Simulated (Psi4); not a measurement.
# AsH3 (arsine): a chain of runs

Wanted: a geometry optimisation (r2SCAN-D4/def2-SVP), then the harmonic vibrations of AsH3 (arsine). 

The calculation is run with Psi4 1.11.

**What was measured.**

NIST CCCBDB quotes, for the gas: dipole moment 0.2 D.

The runs below are set against these values where they give the same quantity.

## Step 1: The system as given

AsH3 has 4 atoms, charge 0, and is taken as a singlet. As SMILES, `[AsH3]`. The coordinates come from a PBE0-D4/def2-TZVP relaxation. The run starts from this shape.

Bond lengths: As1–H2 1.522 Å, As1–H3 1.522 Å, As1–H4 1.522 Å. Angles: H2–As1–H3 92.0°, H2–As1–H4 92.0°, H3–As1–H4 92.0°.

## Step 2: A structure relaxation at r2SCAN-D4/def2-SVP (density fitting) (run 1)

File calc.in:

```
memory 1600 MB

molecule mol {
  As
  H 1 R2
  H 1 R3 2 A3
  H 1 R4 3 A4 2 D4

  R2 = 1.521686
  R3 = 1.521665
  A3 = 91.98507
  R4 = 1.52171
  A4 = 91.98753
  D4 = 92.058
}

set globals {
  basis        def2-SVP
  geom_maxiter 60
}

e_tot, wfn = optimize('r2scan-d4', return_wfn=True)
```

On the command line:

```sh
$ psi4 -n 1 calc.in calc.out
```

calc.out:

```text
[...]
  Running in c1 symmetry.
[...]
  Nuclear repulsion =   35.153178369028240
[...]
  Multiplicity = 1
[...]
  Nalpha       = 18
  Nbeta        = 18
[...]
    Number of basis functions: 47
[...]
   @DF-RKS iter   1: -2236.18384063507165   -1.84739e+00   5.01410e-02 ADIIS/DIIS
[...]
   @DF-RKS iter   6: -2237.37471646331960   -9.54969e-12   6.45706e-09 DIIS
[...]
    Orbital Energies [Eh]
    ---------------------
    Doubly Occupied:
       1A   -425.194566     2A    -53.616872     3A    -47.886021
       4A    -47.886021     5A    -47.884788     6A     -6.925244
       7A     -4.964751     8A     -4.964751     9A     -4.959775
      10A     -1.540872    11A     -1.540872    12A     -1.537245
      13A     -1.537245    14A     -1.535075    15A     -0.602135
      16A     -0.341686    17A     -0.341678    18A     -0.254073
[...]
  @DF-RKS Final Energy: -2237.37471646331960
   => Energetics <=
    Nuclear Repulsion Energy =             35.1272417224676090
    One-Electron Energy =               -3185.9950143100659261
    Two-Electron Energy =                 997.6366391910369202
    DFT Exchange-Correlation Energy =     -84.1433168161338045
    Empirical Dispersion Energy =          -0.0002662506246031
    VV10 Nonlocal Energy =                  0.0000000000000000
    Total Energy =                      -2237.3747164633196007
[...]
 Multipole Moments:
 ------------------------------------------------------------------------------------
     Multipole            Electronic (a.u.)      Nuclear  (a.u.)        Total (a.u.)
 ------------------------------------------------------------------------------------
 L = 1.  Multiply by 2.5417464519 to convert [e a0] to [Debye]
 Dipole X            :          1.4085169           -1.5362190           -0.1277021
 Dipole Y            :         -1.3581865            1.4813283            0.1231417
 Dipole Z            :         -1.3113268            1.4302125            0.1188857
 Magnitude           :                                                    0.2135544
[...]
  -Total Gradient:
     Atom            X                  Y                   Z
    ------   -----------------  -----------------  -----------------
       1        0.000610380610    -0.000599218264    -0.000576334506
       2        0.000336638389    -0.000328497299    -0.000324858953
       3        0.000332318966    -0.000336366569    -0.000319511335
       4        0.000344665097    -0.000333971666    -0.000321975312
[...]
    Final optimized geometry and variables:
    Molecular point group: c1
    Full point group: C1
    Geometry (in Angstrom), charge = 0, multiplicity = 1:
    AS
    H             1          R2
    H             1          R3      2          A3
    H             1          R4      3          A4      2          D4
    A3        =   92.0114155392
    A4        =   92.0111795067
    D4        =   92.0844476756
    R2        =    1.5228035041
    R3        =    1.5228058558
    R4        =    1.5228025605
[...]
```

Standard output:

```text
Optimizer: Optimization complete!
```

Run time: 7.8 s. Hardware: 1 thread of AMD EPYC 9R45 (Zen 5), shared host; peak memory 0.51 GiB.

After the run. Bond lengths: As1–H2 1.523 Å, As1–H3 1.523 Å, As1–H4 1.523 Å. Angles: H2–As1–H3 92.0°, H2–As1–H4 92.0°, H3–As1–H4 92.0°.

## Step 3: Vibrational wavenumbers at r2SCAN-D4/def2-SVP (density fitting) (run 2)

File job.inp:

```
memory 1600 mb

molecule molecule1 {
  0 1
  As
  H 1 r2
  H 1 r3 2 a3
  H 1 r4 2 a4 3 d4

  r2 = 1.522804
  r3 = 1.522806
  a3 = 92.01142
  r4 = 1.522803
  a4 = 92.01121
  d4 = -92.08436
}

set {
  t 700.0
  rotational_symmetry_number 3
}

frequencies('r2scan-d4/def2-SVP')
print_variables()
```

On the command line:

```sh
$ psi4 -n 1 job.inp job.out
```

job.out, cut to the lines that bear on the results:

```text
[...]
  Running in c1 symmetry.
[...]
  Nuclear repulsion =   35.127233530703975
[...]
  Multiplicity = 1
[...]
  Nalpha       = 18
  Nbeta        = 18
[...]
    Number of basis functions: 47
[...]
   @DF-RKS iter   1: -2236.18355932049735   -1.84877e+00   5.01410e-02 DIIS/ADIIS
[...]
   @DF-RKS iter  10: -2237.37471970968909   -1.00044e-11   7.49352e-09 DIIS
[...]
  @DF-RKS Final Energy: -2237.37471970968909
   => Energetics <=
    Nuclear Repulsion Energy =             35.1272162156177146
    One-Electron Energy =               -3185.9949087497338951
    Two-Electron Energy =                 997.6365602590750541
    DFT Exchange-Correlation Energy =     -84.1433211840216444
    Empirical Dispersion Energy =          -0.0002662506263141
    VV10 Nonlocal Energy =                  0.0000000000000000
    Total Energy =                      -2237.3747197096890886
[...]
 Multipole Moments:
[...]
  -Total Gradient:
     Atom            X                  Y                   Z
    ------   -----------------  -----------------  -----------------
       1        0.000572967807    -0.000632678688    -0.000573855644
       2        0.000414830857    -0.000262758459    -0.000322375166
       3        0.000346373209    -0.000357314957    -0.000251879811
       4        0.000319795337    -0.000332602188    -0.000391063376
[...]
  ==> Harmonic Vibrational Analysis <==
[...]
  Freq [cm^-1]                 931.6337           1020.3636           1022.8266
[...]
  IR activ [km/mol]            30.0625             11.6966             11.5194
[...]
  Freq [cm^-1]                2208.2743           2230.1372           2230.3581
[...]
  IR activ [km/mol]            68.9325             106.3825            106.5193
[...]
  Total E_0, Enthalpy at 0 [K]                                                        -2237.35274620 [Eh]
[...]
  Total H, Enthalpy at  700.00 [K]                                                    -2237.34152770 [Eh]
[...]
  Total G, Gibbs energy at  700.00 [K]                                                -2237.41151362 [Eh]
[...]
```

It took 59 s on 1 thread of AMD EPYC 9R45 (Zen 5), shared host; peak memory 0.54 GiB.

## Step 4: Outcome

| quantity | value |
| --- | --- |
| run 1, r2SCAN-D4/def2-SVP: total energy at the end | -2237.37472 Eh |
| run 1, r2SCAN-D4/def2-SVP: dipole moment | 0.54 D |
| run 1, r2SCAN-D4/def2-SVP: HOMO energy | -6.91 eV |
| run 1, r2SCAN-D4/def2-SVP: LUMO energy | 0.22 eV |
| run 1, r2SCAN-D4/def2-SVP: HOMO–LUMO gap | 7.13 eV |
| run 1, r2SCAN-D4/def2-SVP: dispersion energy | -0.70 kJ/mol |
| run 2, r2SCAN-D4/def2-SVP: lowest harmonic wavenumber | 932 cm⁻¹ |
| run 2, r2SCAN-D4/def2-SVP: highest harmonic wavenumber | 2230 cm⁻¹ |
| run 2, r2SCAN-D4/def2-SVP: zero-point energy | 57.7 kJ/mol |
| run 2, r2SCAN-D4/def2-SVP: ideal-gas entropy at 700 K (symmetry number 3 as used) | 62.7 cal/(mol K) |

The optimisation (run 1, r2SCAN-D4/def2-SVP) took 2 steps and changed the energy by -0.000 eV. All 6 modes (run 2, r2SCAN-D4/def2-SVP) are real, so the shape is a minimum at this level. Experiment gives 0.20 D for the dipole moment (NIST CCCBDB), so the computed value is 0.34 D (171 %) too high.
